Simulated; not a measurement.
# MnSn2: one candidate structure

Aim: relax MnSn2 from this start, structure reported for this formula (I4/mcm, No. 140), and see where it ends.

Computed with an electronic-structure code (DFT PBE, scalar-relativistic, plane waves, PAW, unless a step's input says otherwise).

### Step 1. The system as given

Symmetry: I4/mcm, No. 140, tetragonal system. Conventional cell: a = 6.646 Å, b = 6.646 Å, c = 5.425 Å, α = 90.00°, β = 90.00°, γ = 90.00°. Around Mn (site symmetry 422) lie 2 Mn at 2.71 Å and 8 Sn at 2.84 Å. Around Sn (site symmetry m2m) lie 4 Mn at 2.84 Å and 3 Sn at 2.99 to 3.21 Å.

Coordinates:

```
Mn Sn
1.0
    -3.32300    3.32300    2.71250
     3.32300   -3.32300    2.71250
     3.32300    3.32300   -2.71250
Mn Sn
2 4
Direct
  0.75000 0.75000 0.00000
  0.25000 0.25000 0.00000
  0.15900 0.65900 0.81800
  0.65900 0.84100 0.50000
  0.84100 0.34100 0.18200
  0.34100 0.15900 0.50000
```

### Step 2. A first look at the start

File input.yaml:

```yaml
crystal:
  lattice:
    - [-3.323, 3.323, 2.7125]
    - [3.323, -3.323, 2.7125]
    - [3.323, 3.323, -2.7125]
  atoms:
    - { symbol: Mn, position: [0.75, 0.75, 0.0], spin: 4.0 }
    - { symbol: Mn, position: [0.25, 0.25, 0.0], spin: 4.0 }
    - { symbol: Sn, position: [0.159, 0.659, 0.818] }
    - { symbol: Sn, position: [0.659, 0.841, 0.5] }
    - { symbol: Sn, position: [0.841, 0.341, 0.182] }
    - { symbol: Sn, position: [0.341, 0.159, 0.5] }
basis:
  ecutwfc: 420
kpoints:
  mp_grid: { grid: [4, 4, 4] }
hamiltonian:
  xc: pbe
scf:
  occupations: { method: gaussian, width: 0.1 }
  lower_state_search: "off"
output:
  forces: true
  stress: true
  eigenvalues: true
  populations: true
magnetization:
  spin_polarized: true
```

Started as:

```console
$ dft run input.yaml --threads 1 --pin off --max-ram 2560MiB --backend cpu --events-out ev --progress --plain --runs-dir out
```

What it wrote (excerpt; [...] marks lines left out):

```text
Warning: RAYON_NUM_THREADS=1 ignored (pool sized by the plan → 1); use --threads N
[...]
Pseudopotentials: kind: paw
Pseudopotential: Mn, paw, valence charge 15, recommended cutoff 420 eV (normal), Mn.paw
Pseudopotential: Sn, paw, valence charge 14, recommended cutoff 420 eV (normal), Sn.paw
Functional definition: PBE
[...]
Crystal: 6 atoms, lattice volume = 119.809 Å³
Basis set: ecut = 420 eV, 2345 PW (Γ), exchange–correlation on 80×80×80 points (8 copies of the dense FFT grid, shifted against one another)
Bands: 57, of which v1, the nominal top of the filled ones, is band 43 counted from 1 (42 counted from 0)
Symmetry: 16 space group operations
Space group: I4/mcm (ITA 140), of the structure as read, at distance tolerance 4.9e-5 Å
Magnetic group: BNS 140.541 (UNI 1201), of the structure as read, at distance tolerance 4.9e-5 Å
k-points: 13 of 64
[...]
Starting moments: Σ|m| = 8 μB on 2 of 6 sites
[...]
SCF iter   1: F=—  HF=-31896.365043 eV  |F-HF|=—  |Δ(HF+E_count)|=         —  Δρ=9.15e-2 (↑1.80e-2 ↓9.15e-2)  dr2=2.19e1  dr2_m=1.95e0  M=5.216 μB ∫|m|=6.076 μB  β_m=0.30  ethr=3.10e-3  ⟨swp⟩=7.5  Hψ=6063  notcnv=0  defer=5
[...]
spin=Collinear: Kerker preconditioning applied to the charge; magnetization (m = ρ↑ − ρ↓) channel mixes plain (no charge-response kernel on spin).
[...]
SCF converged after 12 iterations
Magnetization: 4.7155 μB (45.3578 up, 40.6422 down)
Absolute magnetization: 5.9166 μB (∫|ρ↑−ρ↓|, with the PAW one-centre terms)
Spin contamination: 0.3709 ħ² per cell (⟨S²⟩ above its minimum at these occupations)
Per-site moments (μB) at R_I (Å): [(2.5571427136092466, 1.11890625), (2.5571427136092466, 1.11890625), (-0.0722981028410199, 1.1734237188262782), (-0.0722981028410194, 1.1734237188262782), (-0.07229810284102035, 1.1734237188262777), (-0.07229810284101933, 1.1734237188262782)]
Free energy (F): -31894.383067 eV
[...]
E sigma→0 (E₀):  -31894.375986 eV
Entropy (-TS):   -0.014161 eV (-2.360 meV/atom)
Fermi energy:    13.757126 eV
[...]
--- Forces (eV/Å), atoms counted from 1 ---
  atom   1  Mn    -0.00000000     0.00000000     0.00000000
  atom   2  Mn    -0.00000000    -0.00000000    -0.00000000
  atom   3  Sn     0.27785628     0.27785628     0.00000000
  atom   4  Sn    -0.27785628     0.27785628     0.00000000
  atom   5  Sn    -0.27785628    -0.27785628    -0.00000000
  atom   6  Sn     0.27785628    -0.27785628     0.00000000
[...]
--- Stress (GPa, compression-positive) ---
        0.577623       0.000000       0.000000
        0.000000       0.577623      -0.000000
        0.000000      -0.000000      -1.665051
  P = ⅓ Tr σ = -0.1699 GPa (-1.699 kbar)
--- Band table (eV; the first three rows and the last of 26) ---
[...]
--- Löwdin populations: 6 sites ---
  site symbol       q [e]    m [muB]
     0     Mn     14.5140     2.7034
     1     Mn     14.5140     2.7034
     2     Sn     14.1467    -0.1713
     3     Sn     14.1467    -0.1713
     4     Sn     14.1467    -0.1713
     5     Sn     14.1467    -0.1713
  spilling = 0.004480 (of n_electrons = 86.000000)
```

It took 8.6 s on 1 thread of Intel Xeon 6975P-C (Granite Rapids), shared host; peak memory 0.54 GiB.

By site:

| atom | moment in the atom's sphere (μB) | Löwdin electrons |
| --- | --- | --- |
| Mn1 | 2.56 | 14.51 |
| Mn2 | 2.56 | 14.51 |
| Sn3 | -0.07 | 14.15 |
| Sn4 | -0.07 | 14.15 |
| Sn5 | -0.07 | 14.15 |
| Sn6 | -0.07 | 14.15 |

The Löwdin counts miss 0.39 of the 86 electrons, which the atomic orbitals do not span, so they are no charges.

From the probe: pressure -0.2 GPa, largest force 0.39 eV/Å, gap on this mesh none (metal). By this gap the next run takes a mesh of 10×10×10.

### Step 3. Relaxing cell and atoms

File input.yaml:

```yaml
crystal:
  lattice:
    - [-3.323, 3.323, 2.7125]
    - [3.323, -3.323, 2.7125]
    - [3.323, 3.323, -2.7125]
  atoms:
    - { symbol: Mn, position: [0.75, 0.75, 0.0], spin: 2.81 }
    - { symbol: Mn, position: [0.25, 0.25, 0.0], spin: 2.81 }
    - { symbol: Sn, position: [0.159, 0.659, 0.818] }
    - { symbol: Sn, position: [0.659, 0.841, 0.5] }
    - { symbol: Sn, position: [0.841, 0.341, 0.182] }
    - { symbol: Sn, position: [0.341, 0.159, 0.5] }
basis:
  ecutwfc: 420
kpoints:
  mp_grid: { grid: [10, 10, 10] }
hamiltonian:
  xc: pbe
scf:
  occupations: { method: gaussian, width: 0.1 }
output:
  forces: true
  stress: true
  eigenvalues: true
  populations: true
magnetization:
  spin_polarized: true
relax:
  adjacent_minimum: "off"
  f_tol: 0.01
  max_steps: 80
  cell: { stress_tol: 0.05 }
```

Started as:

```console
$ dft run input.yaml --threads 1 --pin off --max-ram 2560MiB --backend cpu --events-out ev --progress --plain --runs-dir out
```

What it wrote:

```text
Warning: RAYON_NUM_THREADS=1 ignored (pool sized by the plan → 1); use --threads N
Engine: dft, x86_64-unknown-linux-gnu
Pseudopotentials: kind: paw
Pseudopotential: Mn, paw, valence charge 15, recommended cutoff 420 eV (normal), Mn.paw
Pseudopotential: Sn, paw, valence charge 14, recommended cutoff 420 eV (normal), Sn.paw
Functional definition: PBE
  parameter kappa = 0.804
  parameter beta = 0.06672455060314922
  exchange = pbe_x(kappa = kappa, mu = beta*pi^2/3)
  correlation = pbe_c(beta = beta)
Crystal: 6 atoms, lattice volume = 119.809 Å³
Basis set: ecut = 420 eV, 2345 PW (Γ), exchange–correlation on 80×80×80 points (8 copies of the dense FFT grid, shifted against one another)
Bands: 55, of which v1, the nominal top of the filled ones, is band 43 counted from 1 (42 counted from 0)
Symmetry: 16 space group operations
Space group: I4/mcm (ITA 140), of the structure as read, at distance tolerance 4.9e-5 Å
Magnetic group: BNS 140.541 (UNI 1201), of the structure as read, at distance tolerance 4.9e-5 Å
k-points: 102 of 1000
Non-local potential: Mn, projectors of the file, l = 0: 3, l = 1: 2, l = 2: 3, l = 3: 1
Non-local potential: Sn, projectors of the file, l = 0: 2, l = 1: 2, l = 2: 2, l = 3: 2
PAW form: soft (Blöchl's): semilocal exchange-correlation on the pseudo side does not see the compensation charge
PAW one-centre angular grid: Mn, 590 points (default); XC on 64 Gauss nodes
PAW one-centre angular grid: Sn, 590 points (default); XC on 64 Gauss nodes
Initial density: superposition of atomic densities (chi_scale 0.1, normalization cell)
Starting moments: Σ|m| = 5.62 μB on 2 of 6 sites
Initial wavefunctions: pseudopotential atomic-orbital guess
Functional: x = pbe(κ = 0.804, μ = 0.2195149727645171), c = pbe(β = 0.06672455060314922)
iter 1 solved again at ethr=2.58e-3 eV; its pass at ethr=3.10e-3 eV (dr2=2.22e0 eV) is discarded
SCF iter   1: F=—  HF=-31892.805671 eV  |F-HF|=—  |Δ(HF+E_count)|=         —  Δρ=1.79e-2 (↑1.47e-2 ↓1.79e-2)  dr2=2.23e0  dr2_m=8.90e-2  M=4.791 μB ∫|m|=5.875 μB  β_m=0.30  ethr=2.58e-3  ⟨swp⟩=1.1  Hψ=57252  notcnv=0
Mixer restart at iter 1: flushing history
preconditioner: auto → Kerker (q_TF=auto, 2.582 Å⁻¹)  [metal: Δε(μ)=0.006 eV  Ē_g=16.313 eV  σ=0.100 eV  W_gap=0.03  n_scr=34 (ndim 8)  ℏωp=28.4 eV  f_vac=0.000  D(μ)=3.41/eV (n_scr^D=16)]
spin=Collinear: Kerker preconditioning applied to the charge; magnetization (m = ρ↑ − ρ↓) channel mixes plain (no charge-response kernel on spin).
SCF iter   2: F=—  HF=-31893.394133 eV  |F-HF|=—  |Δ(HF+E_count)|=   5.88e-1  Δρ=1.52e-2 (↑1.42e-2 ↓1.52e-2)  dr2=2.28e0  dr2_m=5.16e-2  M=4.772 μB ∫|m|=5.893 μB  β_m=0.65  ethr=2.58e-3  ⟨swp⟩=2.0  Hψ=13544  notcnv=0
SCF iter   3: F=—  HF=-31894.373385 eV  |F-HF|=—  |Δ(HF+E_count)|=   9.79e-1  Δρ=1.18e-2 (↑9.81e-3 ↓1.18e-2)  dr2=1.65e0  dr2_m=1.11e-2  M=4.682 μB ∫|m|=5.878 μB  β_m=0.82  ethr=2.58e-3  ⟨swp⟩=2.5  Hψ=14634  notcnv=0  defer=145
SCF iter   4: F=—  HF=-31894.245610 eV  |F-HF|=—  |Δ(HF+E_count)|=   1.28e-1  Δρ=2.21e-3 (↑1.83e-3 ↓2.21e-3)  dr2=6.62e-2  dr2_m=7.27e-4  M=4.499 μB ∫|m|=5.800 μB  β_m=0.84  ethr=1.92e-3  ⟨swp⟩=2.7  Hψ=16874  notcnv=0  defer=906
SCF iter   5: F=—  HF=-31894.294085 eV  |F-HF|=—  |Δ(HF+E_count)|=         —  Δρ=8.62e-3 (↑8.62e-3 ↓4.68e-3)  dr2=2.10e-1  dr2_m=4.57e-3  M=4.426 μB ∫|m|=5.731 μB  β_m=0.84  ethr=7.70e-5  ⟨swp⟩=2.1  Hψ=16405  notcnv=0  defer=894
Mixer restart at iter 5: flushing history
SCF iter   6: F=—  HF=-31894.373772 eV  |F-HF|=—  |Δ(HF+E_count)|=   7.97e-2  Δρ=1.10e-2 (↑1.10e-2 ↓2.11e-3)  dr2=7.82e-2  dr2_m=3.42e-2  M=4.596 μB ∫|m|=5.920 μB  β_m=0.58  ethr=7.70e-5  ⟨swp⟩=2.5  Hψ=22196  notcnv=0  defer=894
SCF iter   7: F=—  HF=-31894.332397 eV  |F-HF|=—  |Δ(HF+E_count)|=   4.14e-2  Δρ=1.76e-3 (↑9.51e-4 ↓1.76e-3)  dr2=9.96e-3  dr2_m=1.26e-3  M=4.518 μB ∫|m|=5.839 μB  β_m=0.82  ethr=7.70e-5  ⟨swp⟩=2.0  Hψ=22689  notcnv=0  defer=895
SCF iter   8: F=—  HF=-31894.329283 eV  |F-HF|=—  |Δ(HF+E_count)|=   3.11e-3  Δρ=2.06e-3 (↑2.06e-3 ↓9.33e-4)  dr2=8.12e-3  dr2_m=3.59e-4  M=4.545 μB ∫|m|=5.873 μB  β_m=0.91  ethr=1.16e-5  ⟨swp⟩=2.0  Hψ=16202  notcnv=0  defer=895
SCF iter   9: F=—  HF=-31894.330617 eV  |F-HF|=—  |Δ(HF+E_count)|=   1.33e-3  Δρ=4.06e-4 (↑4.06e-4 ↓2.23e-4)  dr2=3.31e-4  dr2_m=9.85e-6  M=4.527 μB ∫|m|=5.851 μB  β_m=0.96  ethr=9.44e-6  ⟨swp⟩=2.0  Hψ=14081  notcnv=0  defer=895
SCF iter  10: F=—  HF=-31894.330793 eV  |F-HF|=—  |Δ(HF+E_count)|=   1.76e-4  Δρ=9.46e-5 (↑9.46e-5 ↓5.71e-5)  dr2=1.98e-5  dr2_m=4.68e-7  M=4.522 μB ∫|m|=5.846 μB  β_m=0.93  ethr=3.85e-7  ⟨swp⟩=2.0  Hψ=15495  notcnv=0  defer=894
SCF iter  11: F=—  HF=-31894.330801 eV  |F-HF|=—  |Δ(HF+E_count)|=   8.18e-6  Δρ=7.49e-6 (↑6.75e-6 ↓7.49e-6)  dr2=1.09e-7  dr2_m=9.80e-9  M=4.521 μB ∫|m|=5.844 μB  β_m=0.96  ethr=2.31e-8  ⟨swp⟩=2.3  Hψ=19392  notcnv=0  defer=894
SCF iter  12: F=—  HF=-31894.330801 eV  |F-HF|=—  |Δ(HF+E_count)|=   6.56e-8  Δρ=2.37e-6 (↑1.59e-6 ↓2.37e-6)  dr2=2.49e-8  dr2_m=5.07e-10  M=4.521 μB ∫|m|=5.844 μB  β_m=0.98  ethr=1.27e-10  ⟨swp⟩=2.0  Hψ=20081  notcnv=0  defer=894
SCF iter  13: F=-31894.330801 eV  HF=-31894.330801 eV  |F-HF|=2.26e-8  |Δ(HF+E_count)|=   1.35e-9  Δρ=2.09e-6 (↑1.82e-6 ↓2.09e-6)  dr2=2.42e-8  dr2_m=3.43e-11  M=4.521 μB ∫|m|=5.844 μB  ethr=2.90e-11  ⟨swp⟩=8.3  Hψ=48143  notcnv=0
SCF 1 converged in 13 iterations: F = -31894.330801 eV  dr2 = 2.42e-8
relax step   1: F+E_penalty+E_count = -31894.33080113 eV  Δ(F+E_penalty+E_count) = +0.000e0 eV  max|allowed force component| = 3.006e-1 eV/Å  Δτ_max = 0.0000 Å  P = -0.377 GPa  Ω = 119.809 Å³  (13 SCF iters, dr2 threshold 1.00e-7 eV, accepted)
[... 19 lines left out ...]
relax step   2: F+E_penalty+E_count = -31894.29146870 eV  Δ(F+E_penalty+E_count) = +3.933e-2 eV  max|allowed force component| = 3.186e-1 eV/Å  Δτ_max = 0.1360 Å  P = +0.411 GPa  Ω = 120.747 Å³  energy of the carried Pulay correction = -3.173e-4 eV  (9 SCF iters, dr2 threshold 6.00e-7 eV, rejected (line search))
[... 19 lines left out ...]
relax step   3: F+E_penalty+E_count = -31894.37151424 eV  Δ(F+E_penalty+E_count) = -4.071e-2 eV  max|allowed force component| = 5.639e-2 eV/Å  Δτ_max = 0.0671 Å  P = -0.361 GPa  Ω = 120.299 Å³  energy of the carried Pulay correction = -1.661e-4 eV  (13 SCF iters, accepted)
[... 14 lines left out ...]
relax step   4: F+E_penalty+E_count = -31894.37512256 eV  Δ(F+E_penalty+E_count) = -3.608e-3 eV  max|allowed force component| = 6.459e-4 eV/Å  Δτ_max = 0.0140 Å  P = -0.019 GPa  Ω = 119.488 Å³  energy of the carried Pulay correction = +1.091e-4 eV  (9 SCF iters, dr2 threshold 4.87e-7 eV, accepted)
[... 13 lines left out ...]
relax step   5: F+E_penalty+E_count = -31894.37514056 eV  Δ(F+E_penalty+E_count) = -1.800e-5 eV  max|allowed force component| = 4.600e-5 eV/Å  Δτ_max = 0.0000 Å  P = +0.002 GPa  Ω = 119.457 Å³  energy of the carried Pulay correction = +1.197e-4 eV  (8 SCF iters, dr2 threshold 7.51e-9 eV, accepted)
[... 11 lines left out ...]
relax step   6: F+E_penalty+E_count = -31894.37501671 eV  Δ(F+E_penalty+E_count) = +1.238e-4 eV  max|allowed force component| = 4.446e-5 eV/Å  Δτ_max = 0.0000 Å  P = +0.003 GPa  Ω = 119.457 Å³  stress off target by 5.04e-3 GPa  SCF on the basis re-selected at this cell (its energy is not comparable with the rows above)  (7 SCF iters)
basis re-selected at this cell: Δ(F+E_penalty+E_count) = +1.238e-4 eV, ΔP = +0.001 GPa vs the last step (what re-selecting the basis moved, of the pressure what is left beyond the Pulay correction that the steps carried, after the strain that the cell walked since its last selection, with what the two solves' SCF thresholds leave and, on support functions, any second-order correction that the steps lacked; it is no measure of the basis error at this ecutwfc). This SCF's stress stands 5.04e-3 GPa from its target on what of the cell is left free (relax.cell.stress_tol is 5.00e-2 GPa) and its largest allowed force component is 4.45e-5 eV/Å (relax.f_tol is 1.00e-2 eV/Å): within both
SCF converged after 7 iterations
Magnetization: 4.5381 μB (45.2690 up, 40.7310 down)
Absolute magnetization: 5.7629 μB (∫|ρ↑−ρ↓|, with the PAW one-centre terms)
Spin contamination: 0.3782 ħ² per cell (⟨S²⟩ above its minimum at these occupations)
Per-site moments (μB) at R_I (Å): [(2.480755026908305, 1.1168843296541648), (2.480755026908305, 1.1168843296541648), (-0.07285447240280171, 1.1660384679102254), (-0.07285447240280223, 1.1660384679102251), (-0.07285447240280189, 1.1660384679102254), (-0.07285447240280221, 1.1660384679102251)]
Free energy (F): -31894.375017 eV
Harris-Foulkes:  -31894.375017 eV  (|F-HF|=1.46e-11)
Internal energy: -31894.357774 eV  (E = F + TS)
E sigma→0 (E₀):  -31894.366395 eV
Entropy (-TS):   -0.017243 eV (-2.874 meV/atom)
Fermi energy:    13.840532 eV
--- Per-component energies (eV) ---
  E_band       = -658.522284
  E_kinetic    = 1363.562503
  E_local      = -7187.485577  (includes V_loc(G=0)·N_el)
  E_nonlocal   = 361.455073
  E_hartree    = 3758.671785
  E_xc         = -1757.846612
  E_vxc        = -676.254452  (∫ρ·V_xc dr)
  E_paw        = -19156.642118  (= ΣΔE_a)
  E_vpaw       = -2037.142942  (= ΣTr[D̂ρ^β])
  E_aug_tail   = -0.000022  (compensation charges beyond the density's cutoff)
  E_ewald      = -9276.072806
  E_smearing   = -0.017243  (= −TS)
  E_closure    = -0.000000  (closes the sum)
  Σ components = -31894.375017   (vs F -31894.375017, Δ=0.00e0)
--- Forces (eV/Å), atoms counted from 1 ---
  atom   1  Mn     0.00000000    -0.00000000     0.00000000
  atom   2  Mn     0.00000000    -0.00000000     0.00000000
  atom   3  Sn    -0.00004446    -0.00004446    -0.00000000
  atom   4  Sn     0.00004446    -0.00004446     0.00000000
  atom   5  Sn     0.00004446     0.00004446     0.00000000
  atom   6  Sn    -0.00004446     0.00004446     0.00000000
  max |Σ_I F_I| component: 2.43e-17 eV/Å
--- Stress (GPa, compression-positive) ---
        0.002031      -0.000000       0.000000
       -0.000000       0.002031       0.000000
       -0.000000      -0.000000       0.005039
  P = ⅓ Tr σ = 0.0030 GPa (0.030 kbar)
--- Band table (eV; the first three rows and the last of 204) ---
  k-point 0 ↑: bands = ["-66.3176", "-66.3009", "-35.1537", "-35.1537", "-35.1371", "-35.1371", "-35.0178", "-34.8553", "-7.6088", "-7.5889", "-7.5867", "-7.5867", "-7.5808", "-7.5701", "-7.5630", "-7.5630", "-7.5244", "-7.4969", "-7.4765", "-7.4563", "-7.4563", "-7.4499", "-7.4476", "-7.4476", "-7.4369", "-7.3907", "-7.3787", "-7.3787", "2.4000", "7.3408", "8.5319", "8.5319", "10.3165", "10.3165", "10.7819", "11.0413", "11.2425", "11.3267", "11.6463", "11.6463", "12.1812", "12.2377", "12.2952", "12.7115", "12.8646", "12.8646", "13.8666", "13.8905", "13.8905", "14.2978", "17.0516", "18.0513", "18.0513", "18.4375", "18.8807"]
[... 3 lines left out ...]
--- Relaxed structure (5 steps of the walk, 4 accepted, 1 SCFs on fresh bases) ---
  F+E_penalty+E_count = -31894.37501671 eV   max|allowed force component| = 4.446e-5 eV/Å   (the final SCF, on the basis selected at the relaxed cell)
  cell:  # Å, volume = 119.4573 Å³
    - [-3.3211177680788144, 3.3211177680788144, 2.707598374919188]
    - [3.3211177680788144, -3.3211177680788144, 2.707598374919188]
    - [3.3211177680788144, 3.3211177680788144, -2.707598374919188]
  atoms:
    - { symbol: Mn, position: [0.7499999999999999, 0.7499999999999999, -1.274500372034509e-22] }
    - { symbol: Mn, position: [0.24999999999999997, 0.24999999999999997, -1.2745003720347497e-22] }
    - { symbol: Sn, position: [0.16464316100146018, 0.6646431610014604, 0.8292863220029205] }
    - { symbol: Sn, position: [0.6646431610014601, 0.8353568389985397, 0.5000000000000002] }
    - { symbol: Sn, position: [0.8353568389985397, 0.33535683899853963, 0.17071367799707957] }
    - { symbol: Sn, position: [0.3353568389985399, 0.16464316100146023, 0.5000000000000001] }
--- Löwdin populations: 6 sites ---
  site symbol       q [e]    m [muB]
     0     Mn     14.5368     2.6237
     1     Mn     14.5368     2.6237
     2     Sn     14.1352    -0.1750
     3     Sn     14.1352    -0.1750
     4     Sn     14.1352    -0.1750
     5     Sn     14.1352    -0.1750
  spilling = 0.004481 (of n_electrons = 86.000000)
```

Wall time 5.4 min (1 thread of Intel Xeon 6975P-C (Granite Rapids), shared host); peak memory 1.2 GiB.

Step by step:

```
step  E - E(step 1) (eV/cell)  largest force component (eV/Å)  pressure (GPa)  volume (Å³)
   1                   0.0000                          0.3006           -0.38       119.81
   2                   0.0393                          0.3186            0.41       120.75
   3                  -0.0407                          0.0564           -0.36       120.30
   4                  -0.0443                          0.0006           -0.02       119.49
   5                  -0.0443                          0.0000            0.00       119.46
   6                  -0.0442                          0.0000            0.00       119.46
```

Step 1 is the start. Step 6 repeats the geometry before it on a plane-wave basis chosen anew for that cell, so its energy need not be comparable with the rows above. Step 2 was tried and not accepted.

Lengths and angles in the start's conventional setting:

|  | before | after | change |
| --- | --- | --- | --- |
| a (Å) | 6.646 | 6.642 | -0.1 % |
| b (Å) | 6.646 | 6.642 | -0.1 % |
| c (Å) | 5.425 | 5.415 | -0.2 % |
| volume (Å³/atom) | 19.97 | 19.91 | -0.3 % |
| shortest distance (Å) | 2.712 | 2.708 | -0.2 % |
| space group (0.01 Å) | I4/mcm | I4/mcm | same |

Forces and stress were held to the start's 16 operations: a distortion of lower symmetry was not tested.

Per atom:

| atom | moment in the atom's sphere (μB) | Löwdin electrons |
| --- | --- | --- |
| Mn1 | 2.48 | 14.54 |
| Mn2 | 2.48 | 14.54 |
| Sn3 | -0.07 | 14.14 |
| Sn4 | -0.07 | 14.14 |
| Sn5 | -0.07 | 14.14 |
| Sn6 | -0.07 | 14.14 |

The Löwdin counts miss 0.38 of the 86 electrons, which the atomic orbitals do not span, so they are no charges.

(Part 1 of 2 ends here.)
